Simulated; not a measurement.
# Ba2MnMoO6: where the electrons are, part 2 of 4

For Ba2MnMoO6 at its listed geometry, this session asks how the density differs from that of free atoms, which states sit where, where a hole goes, how charge passes between sublattices and how compression changes the bonding charge.

DFT PBE+U, scalar-relativistic, plane waves, PAW.

**4. Energy-resolved densities and projections**

The windows are set from the levels of the base run, in eV from its Fermi level.

input.yaml reads:

```yaml
crystal:
  lattice:
    - [0.0, 4.09083, 4.09083]
    - [4.09083, 0.0, 4.09083]
    - [4.09083, 4.09083, 0.0]
  atoms:
    - { symbol: Ba, position: [0.25, 0.25, 0.25] }
    - { symbol: Ba, position: [0.75, 0.75, 0.75] }
    - { symbol: Mn, position: [0.0, 0.0, 0.0], spin: 4.18 }
    - { symbol: Mo, position: [0.5, 0.5, 0.5], spin: 0.08 }
    - { symbol: O, position: [0.736, 0.264, 0.264], spin: 0.02 }
    - { symbol: O, position: [0.264, 0.736, 0.264], spin: 0.02 }
    - { symbol: O, position: [0.264, 0.736, 0.736], spin: 0.02 }
    - { symbol: O, position: [0.736, 0.264, 0.736], spin: 0.02 }
    - { symbol: O, position: [0.264, 0.264, 0.736], spin: 0.02 }
    - { symbol: O, position: [0.736, 0.736, 0.264], spin: 0.02 }
magnetization:
  spin_polarized: true
basis:
  ecutwfc: 420
  fft_grid_basis: typed
kpoints:
  mp_grid: { grid: [6, 6, 6] }
hamiltonian:
  xc: pbe
  hubbard:
    sites:
      - { species: Mn, l: d, u_eff: 3.9 }
      - { species: Mo, l: d, u_eff: 4.38 }
  pseudopotentials: { kind: paw }
scf:
  occupations: { method: gaussian, width: 0.05 }
  n_extra_bands: 14
output:
  forces: true
  stress: false
  eigenvalues: true
  bader: false
  write_density: false
  volumetric_format: npy
  populations: true
  band_densities:
    - { e_range: [-1.1, -0.49] }
    - { e_range: [0.49, 1.1] }
    - { e_range: [-7.16, -4.93] }
    - { e_range: [-4.93, -2.71] }
    - { e_range: [0.47, 1.64] }
    - { e_range: [-7.17, -0.47] }
    - { e_range: [-12.53, -11.56] }
  dos:
    e_range: [-30, 8]
    de: 0.02
    method: { smearing: { sigma: 0.03, scheme: gaussian } }
    projected: { site_lists: { Ba: [Ba], Mn: [Mn], Mo: [Mo], O: [O] } }
checkpoint:
  read: start.run
  write: ck
  compress: false
  write_wavefunctions: false
  write_every: 100000
```

The run is started by

```bash
$ dft run input.yaml --threads 2 --pin off --max-ram 4096MiB --backend cpu --events-out ev --progress --plain --runs-dir out
```

Standard output:

```text
Warning: checkpoint.read: spin seed differs: saved 8e67e34f4c0c…, current a39466af76dc…; the loaded state replaces the seed-built initial guess (but the starting_ns of a DFT+U solve that opens without the state's occupation matrices), so the run may converge into the producing seed's basin, or, where the symmetry group that follows from this deck's starting moments and starting_ns does not hold the saved magnetisation, lose that magnetisation at its first build. Where atoms have moved since the state was saved, this difference can also decide whether moments are moved with them. A self-consistent run of this deck without the state starts from its starting moments and, under a DFT+U term, its starting_ns
Warning: RAYON_NUM_THREADS=2 ignored (pool sized by the plan → 2); use --threads N
Ba: projections on atomic orbitals take those of the free atom [Kr 4d10] 5s2 5p6 6s2, of charge +0.00 (hamiltonian.pseudopotentials.projection_atoms); the dataset's partial waves leave at most 9.7e-6 of an orbital's norm unspanned inside its sphere
Mn: projections on atomic orbitals take those of the free atom [Ne] 3s2 3p6 3d5 4s2, of charge +0.00 (hamiltonian.pseudopotentials.projection_atoms); the dataset's partial waves leave at most 9.0e-7 of an orbital's norm unspanned inside its sphere
Mo: projections on atomic orbitals take those of the free atom [Ar 3d10] 4s2 4p6 4d5 5s1, of charge +0.00 (hamiltonian.pseudopotentials.projection_atoms); the dataset's partial waves leave at most 6.0e-6 of an orbital's norm unspanned inside its sphere
O: projections on atomic orbitals take those of the free atom [He] 2s2 2p4, of charge +0.00 (hamiltonian.pseudopotentials.projection_atoms); the dataset's partial waves leave at most 1.9e-8 of an orbital's norm unspanned inside its sphere
scf.n_extra_bands = 14 over 43 filled bands (N_el = 85.0): the run solves 57 bands
Engine: dft, aarch64-unknown-linux-gnu
Pseudopotentials: kind: paw
Pseudopotential: Ba, paw, valence charge 10, recommended cutoff 420 eV (normal), Ba.paw
Pseudopotential: Mn, paw, valence charge 15, recommended cutoff 420 eV (normal), Mn.paw
Pseudopotential: Mo, paw, valence charge 14, recommended cutoff 420 eV (normal), Mo.paw
Pseudopotential: O, paw, valence charge 6, recommended cutoff 420 eV (normal), O.paw
Functional definition: PBE
  parameter kappa = 0.804
  parameter beta = 0.06672455060314922
  exchange = pbe_x(kappa = kappa, mu = beta*pi^2/3)
  correlation = pbe_c(beta = beta)
Crystal: 10 atoms, lattice volume = 136.919 Å³
Basis set: ecut = 420 eV, 2685 PW (Γ), exchange–correlation on 80×80×80 points (8 copies of the dense FFT grid, shifted against one another)
Bands: 57, of which v1, the nominal top of the filled ones, is band 43 counted from 1 (42 counted from 0)
Symmetry: 48 space group operations
Space group: Fm-3m (ITA 225), of the structure as read, at distance tolerance 5.2e-5 Å
Magnetic group: BNS 225.116 (UNI 1618), of the structure as read, at distance tolerance 5.2e-5 Å
k-points: 16 of 216
Non-local potential: Ba, projectors of the file, l = 0: 3, l = 1: 2, l = 2: 2, l = 3: 2
Non-local potential: Mn, projectors of the file, l = 0: 3, l = 1: 2, l = 2: 3, l = 3: 1
Non-local potential: Mo, projectors of the file, l = 0: 3, l = 1: 2, l = 2: 2, l = 3: 1
Non-local potential: O, projectors of the file, l = 0: 2, l = 1: 2, l = 2: 1
PAW form: soft (Blöchl's): semilocal exchange-correlation on the pseudo side does not see the compensation charge
PAW one-centre angular grid: Ba, 194 points (default); XC on 64 Gauss nodes
PAW one-centre angular grid: Mn, 590 points (default); XC on 64 Gauss nodes
PAW one-centre angular grid: Mo, 590 points (default); XC on 64 Gauss nodes
PAW one-centre angular grid: O, 110 points (default); XC on 64 Gauss nodes
Initial density: read from a saved state, or passed on in memory by an earlier SCF of this step, an earlier step, the calling program or the single point that the run made first
Starting moments: Σ|m| = 4.38 μB on 8 of 10 sites; this step starts from the density that it was given
Initial wavefunctions: pseudopotential atomic-orbital guess
Functional: x = pbe(κ = 0.804, μ = 0.2195149727645171), c = pbe(β = 0.06672455060314922)
iter 1 solved again at ethr=4.97e-7 eV; its pass at ethr=3.10e-3 eV (dr2=4.22e-4 eV) is discarded
SCF iter   1: F=—  HF=-24161.191628 eV  |F-HF|=—  |Δ(HF+E_count)|=         —  Δρ=1.21e-6 (↑1.21e-6 ↓7.00e-7)  dr2=3.97e-9  dr2_m=2.05e-10  M=5.000 μB ∫|m|=5.026 μB  β_m=0.30  ethr=4.97e-7  ⟨swp⟩=3.8  Hψ=13344  notcnv=0
eigensolver tolerance schedule: the retry pair's looser diagonalisation over-reported the residual by 106385.18 of it (diagonalisation noise at an unbounded share of the residual, at the tolerance the schedule requests for it); recorded, not acted on — ethr = c·dr2/N_el stays at c = 1.0e-1
preconditioner: auto → Resta (q_TF=auto, 2.520 Å⁻¹)  ε∞=4.7  [insulator: Δε(μ)=0.997 eV  Ē_g=13.629 eV  σ=0.050 eV  W_gap=1.00  n_scr=26 (ndim 8)  ℏωp=26.4 eV  f_vac=0.000  D(μ)=0.00/eV (n_scr^D=0)  ε∞_Penn≈4.7]
spin=Collinear: Resta preconditioning applied to the charge; magnetization (m = ρ↑ − ρ↓) channel mixes plain (no charge-response kernel on spin).
SCF iter   2: F=—  HF=-24161.191629 eV  |F-HF|=—  |Δ(HF+E_count)|=   6.25e-7  Δρ=5.69e-7 (↑5.69e-7 ↓4.59e-7)  dr2=8.80e-10  dr2_m=1.07e-10  M=5.000 μB ∫|m|=5.026 μB  β_m=0.42  ethr=4.67e-12  ⟨swp⟩=10.1  Hψ=8213  notcnv=0
SCF iter   3: F=-24161.191629 eV  HF=-24161.191629 eV  |F-HF|=3.57e-10  |Δ(HF+E_count)|=  6.11e-10  Δρ=3.16e-7 (↑3.16e-7 ↓3.05e-7)  dr2=2.58e-10  dr2_m=6.22e-11  M=5.000 μB ∫|m|=5.026 μB  ethr=1.04e-12  ⟨swp⟩=1.1  Hψ=4765  notcnv=0
SCF 1 converged in 3 iterations: F = -24161.191629 eV  dr2 = 2.58e-10
SCF converged after 3 iterations
Magnetization: 5.0000 μB (45.0000 up, 40.0000 down)
Absolute magnetization: 5.0263 μB (∫|ρ↑−ρ↓|, with the PAW one-centre terms)
Spin contamination: 0.0083 ħ² per cell (⟨S²⟩ above its minimum at these occupations)
Per-site moments (μB) at R_I (Å): [(-6.247526278840235e-5, 1.1941547416561136), (-6.24752627882431e-5, 1.1941547416561136), (4.182694885780597, 0.890982774), (0.07850688996907143, 0.7964846010000001), (0.019734869250914146, 0.7964846010000001), (0.019734869250914288, 0.7964846010000001), (0.01973486925091406, 0.7964846010000003), (0.019734869250914226, 0.7964846010000003), (0.01973486925091397, 0.7964846010000001), (0.019734869250913927, 0.7964846010000003)]
Free energy (F): -24161.191629 eV
Harris-Foulkes:  -24161.191629 eV  (|F-HF|=3.57e-10)
Internal energy: -24161.191629 eV  (E = F + TS)
E sigma→0 (E₀):  -24161.191629 eV
Fermi energy:    11.800661 eV
--- Per-component energies (eV) ---
  E_band       = -415.893610
  E_kinetic    = 2129.470432
  E_local      = -6173.198777  (includes V_loc(G=0)·N_el)
  E_nonlocal   = 793.738627
  E_hartree    = 2394.947552
  E_xc         = -1077.739968
  E_vxc        = -1212.818696  (∫ρ·V_xc dr)
  E_hubbard    = 5.878380  (on-site DFT+U / exact-exchange correction)
  E_vhub       = -7.255489  (the Hubbard potential's part of the band-sum identity)
  E_paw        = -15906.153015  (= ΣΔE_a)
  E_vpaw       = -735.739333  (= ΣTr[D̂ρ^β])
  E_aug_tail   = 0.014395  (compensation charges beyond the density's cutoff)
  E_ewald      = -6328.149255
  E_smearing   = -0.000000  (= −TS)
  E_closure    = 0.000000  (closes the sum)
  Σ components = -24161.191629   (vs F -24161.191629, Δ=0.00e0)
--- Forces (eV/Å), atoms counted from 1 ---
  atom   1  Ba    -0.00000000    -0.00000000     0.00000000
  atom   2  Ba    -0.00000000     0.00000000     0.00000000
  atom   3  Mn     0.00000000    -0.00000000     0.00000000
  atom   4  Mo     0.00000000    -0.00000000     0.00000000
  atom   5  O      0.19794295     0.00000000     0.00000000
  atom   6  O     -0.00000000     0.19794295     0.00000000
  atom   7  O     -0.19794295    -0.00000000    -0.00000000
  atom   8  O      0.00000000    -0.19794295     0.00000000
  atom   9  O     -0.00000000     0.00000000     0.19794295
  atom  10  O      0.00000000    -0.00000000    -0.19794295
  max |Σ_I F_I| component: 5.55e-17 eV/Å
--- Band table (eV; the first three rows and the last of 32) ---
  k-point 0 ↑: bands = ["-69.1144", "-51.9590", "-37.8793", "-37.8793", "-37.8793", "-26.0359", "-26.0359", "-26.0359", "-14.9387", "-14.7482", "-6.9127", "-6.3799", "-6.3799", "-5.8655", "-5.8655", "-5.8655", "-0.6954", "-0.6954", "-0.6954", "-0.0972", "-0.0972", "-0.0972", "4.9784", "4.9784", "5.2404", "6.5831", "6.5831", "6.5831", "7.6527", "7.6527", "7.6527", "8.0960", "8.0960", "8.0960", "8.9091", "8.9091", "8.9091", "9.6101", "9.6101", "9.6538", "9.6538", "9.6538", "10.0115", "10.0115", "10.0115", "12.9788", "12.9788", "12.9788", "15.0386", "15.0386", "16.2976", "16.4151", "16.4151", "16.4151", "18.1212", "18.1212", "18.1968"]
  k-point 1 ↑: bands = ["-69.1144", "-51.9590", "-37.8793", "-37.8793", "-37.8793", "-26.0360", "-26.0359", "-26.0359", "-14.9225", "-14.7581", "-6.9138", "-6.3884", "-6.3884", "-5.9664", "-5.8714", "-5.8714", "-0.6201", "-0.6201", "-0.5044", "-0.0987", "-0.0987", "-0.0072", "5.0861", "5.0861", "5.4142", "6.4131", "6.5818", "6.5818", "7.3346", "7.3824", "7.3824", "7.7738", "7.7738", "8.0608", "8.9661", "9.0198", "9.0198", "9.2188", "9.2188", "9.4214", "9.8551", "9.8551", "9.9402", "10.3693", "10.3693", "12.9258", "12.9649", "12.9649", "15.3796", "15.3796", "16.6311", "16.6311", "16.6671", "16.7482", "18.0137", "18.0137", "18.3005"]
  k-point 2 ↑: bands = ["-69.1144", "-51.9590", "-37.8793", "-37.8793", "-37.8793", "-26.0362", "-26.0360", "-26.0360", "-14.8810", "-14.7867", "-6.9032", "-6.4053", "-6.4053", "-6.1714", "-5.8831", "-5.8831", "-0.4386", "-0.4386", "-0.1298", "-0.1298", "-0.0917", "0.1702", "5.3781", "5.3781", "5.7479", "6.2722", "6.5939", "6.5939", "6.6723", "6.8121", "6.8121", "7.2695", "7.2695", "7.6696", "8.8896", "8.8896", "9.1151", "9.1866", "9.3921", "9.3921", "9.5750", "9.5750", "9.7636", "11.0258", "11.0258", "12.8087", "12.9096", "12.9096", "16.2154", "16.2154", "16.9117", "16.9117", "17.2140", "17.4138", "17.8670", "17.8670", "18.5775"]
  k-point 15 ↓: bands = ["-64.0981", "-51.8646", "-32.9648", "-32.9648", "-32.9648", "-25.9331", "-25.9329", "-25.9328", "-14.8396", "-14.8075", "-6.9249", "-6.5913", "-6.2858", "-5.9180", "-5.9030", "-5.8273", "-0.1123", "-0.0808", "-0.0195", "0.0681", "0.0769", "0.1524", "5.0533", "5.8283", "5.9698", "6.3613", "6.6192", "6.6964", "7.5342", "7.5918", "7.8487", "8.4346", "8.5231", "8.8692", "8.8864", "8.9422", "8.9946", "9.0708", "9.3798", "9.8421", "12.6077", "13.1539", "13.4098", "15.8131", "16.1704", "16.1833", "16.2139", "16.2282", "17.1027", "17.2904", "17.6558", "17.7321", "17.9807", "18.2722", "18.3989", "18.8703", "18.9442"]
Occupation matrices written to <dir>
--- Löwdin populations: 10 sites ---
  site symbol       q [e]    m [muB]
     0     Ba      8.2268     0.0009
     1     Ba      8.2268     0.0009
     2     Mn     13.7069     4.6693
     3     Mo     12.4441     0.1288
     4      O      6.9290     0.0285
     5      O      6.9290     0.0285
     6      O      6.9290     0.0285
     7      O      6.9290     0.0285
     8      O      6.9290     0.0285
     9      O      6.9290     0.0285
  spilling = 0.009666 (of n_electrons = 85.000000)
--- Band densities, each state counted as filled ---
  window                                       electrons  max residual (eV)  cut levels
  e_range: [-1.1, -0.49]             0.916667 + 0.000000             4.2e-7           0
  e_range: [0.49, 1.1]               1.217593 + 1.064815             1.2e-4           0
  e_range: [-7.16, -4.93]            7.277778 + 5.856481             1.3e-6           0
  e_range: [-4.93, -2.71]            8.402778 + 7.490741             1.9e-6           0
  e_range: [0.47, 1.64]              3.000000 + 3.000000             1.2e-4           0
  e_range: [-7.17, -0.47]          23.000000 + 18.000000             1.9e-6           0
  e_range: [-12.53, -11.56]          6.000000 + 6.000000             6.9e-7           0
```

It took 20 s on 2 threads of Arm Neoverse N1, shared host; peak memory 0.63 GiB.

```tsv
window (eV from the valence-band maximum)	what it holds	electrons a cell	main Löwdin character
−12.0 to −11.1 eV	a separate group of bands	12.00	Ba 5p (95 %)
−6.7 to 0.0 eV	the whole upper valence band	41.00	O 2p (75 %), Mn 3d (15 %) and Mo 4d (10 %)
−6.7 to −4.4 eV	the lower third of the upper valence band	13.13	O 2p (60 %), Mo 4d (20 %) and Mn 3d (10 %)
−4.4 to −2.2 eV	the middle third of the upper valence band	15.89	O 2p (80 %) and Mn 3d (15 %)
−0.6 to 0.0 eV	the top of the valence band	0.92	O 2p (55 %) and Mn 3d (40 %)
+1.0 to +2.1 eV	a separate group of bands	6.00	Mo 4d (60 %) and O 2p (35 %)
+1.0 to +1.6 eV	the bottom of the conduction band	2.28	Mo 4d (60 %) and O 2p (30 %)
```

Density of the top of the valence band, scaled to one electron a cell, in a lattice plane of the grid's cell (edges 5.79 and 5.79 Å, at 0.250 of the third edge), which holds Ba and O.

Values in 10⁻³ per Å³, 12 rows by 12 columns:
```
  0.76   2.57   6.50   1.20   0.08   0.03  -0.06   1.29   6.12   2.90   0.93   1.17
  0.76   6.61  61.02  23.69   2.19   0.72   0.54   1.82  21.58  71.25   7.65   0.93
  0.09   2.90  71.25 186.65  40.78   7.03   1.29   7.03  40.78 186.65  71.25   2.90
  0.53   0.60   7.31  23.69  40.80  18.78   2.94   3.06  20.82  40.78  21.58   6.12
  0.48   0.19   0.54   1.20   2.13   6.77   2.94   0.77   3.06   7.03   1.82   1.29
  0.23   0.05   0.05   0.23  -0.06   0.54   1.29   2.94   2.94   1.29   0.54  -0.06
 -0.01   0.03   0.11   0.01   0.02   0.02   0.54   6.77  18.78   7.03   0.72   0.03
 -0.01   0.09   0.12   0.12   0.06   0.02  -0.06   2.13  40.80  40.78   2.19   0.08
  0.23   0.01   0.12  -0.03   0.12   0.01   0.23   1.20  23.69 186.65  23.69   1.20
  0.48   0.05   0.11   0.12   0.12   0.11   0.05   0.54   7.31  71.25  61.02   6.50
  0.53   0.18   0.05   0.01   0.09   0.03   0.05   0.19   0.60   2.90   6.61   2.57
  0.09   0.53   0.48   0.23  -0.01  -0.01   0.23   0.48   0.53   0.09   0.76   0.76
```
Columns run along the first of these edges and rows up along the second, over one cell in 12 and 12 even steps from the bottom left corner. Atoms in the plane (fractional): Ba at (0.25, 0.25), O at (0.74, 0.26), O at (0.74, 0.74), O at (0.26, 0.74).

Projected on a minimal set of atomic orbitals (Löwdin), they are O 2p (55 %) and Mn 3d (40 %). In space (atomic cells sized by Bader volumes) the density divides as O about 55 %, Mn about 40 %, Mo little and Ba little. Its net spin polarisation is +100 % (up less down). The states are tightly held on the atoms.

(Continued in part 3 of 4.)
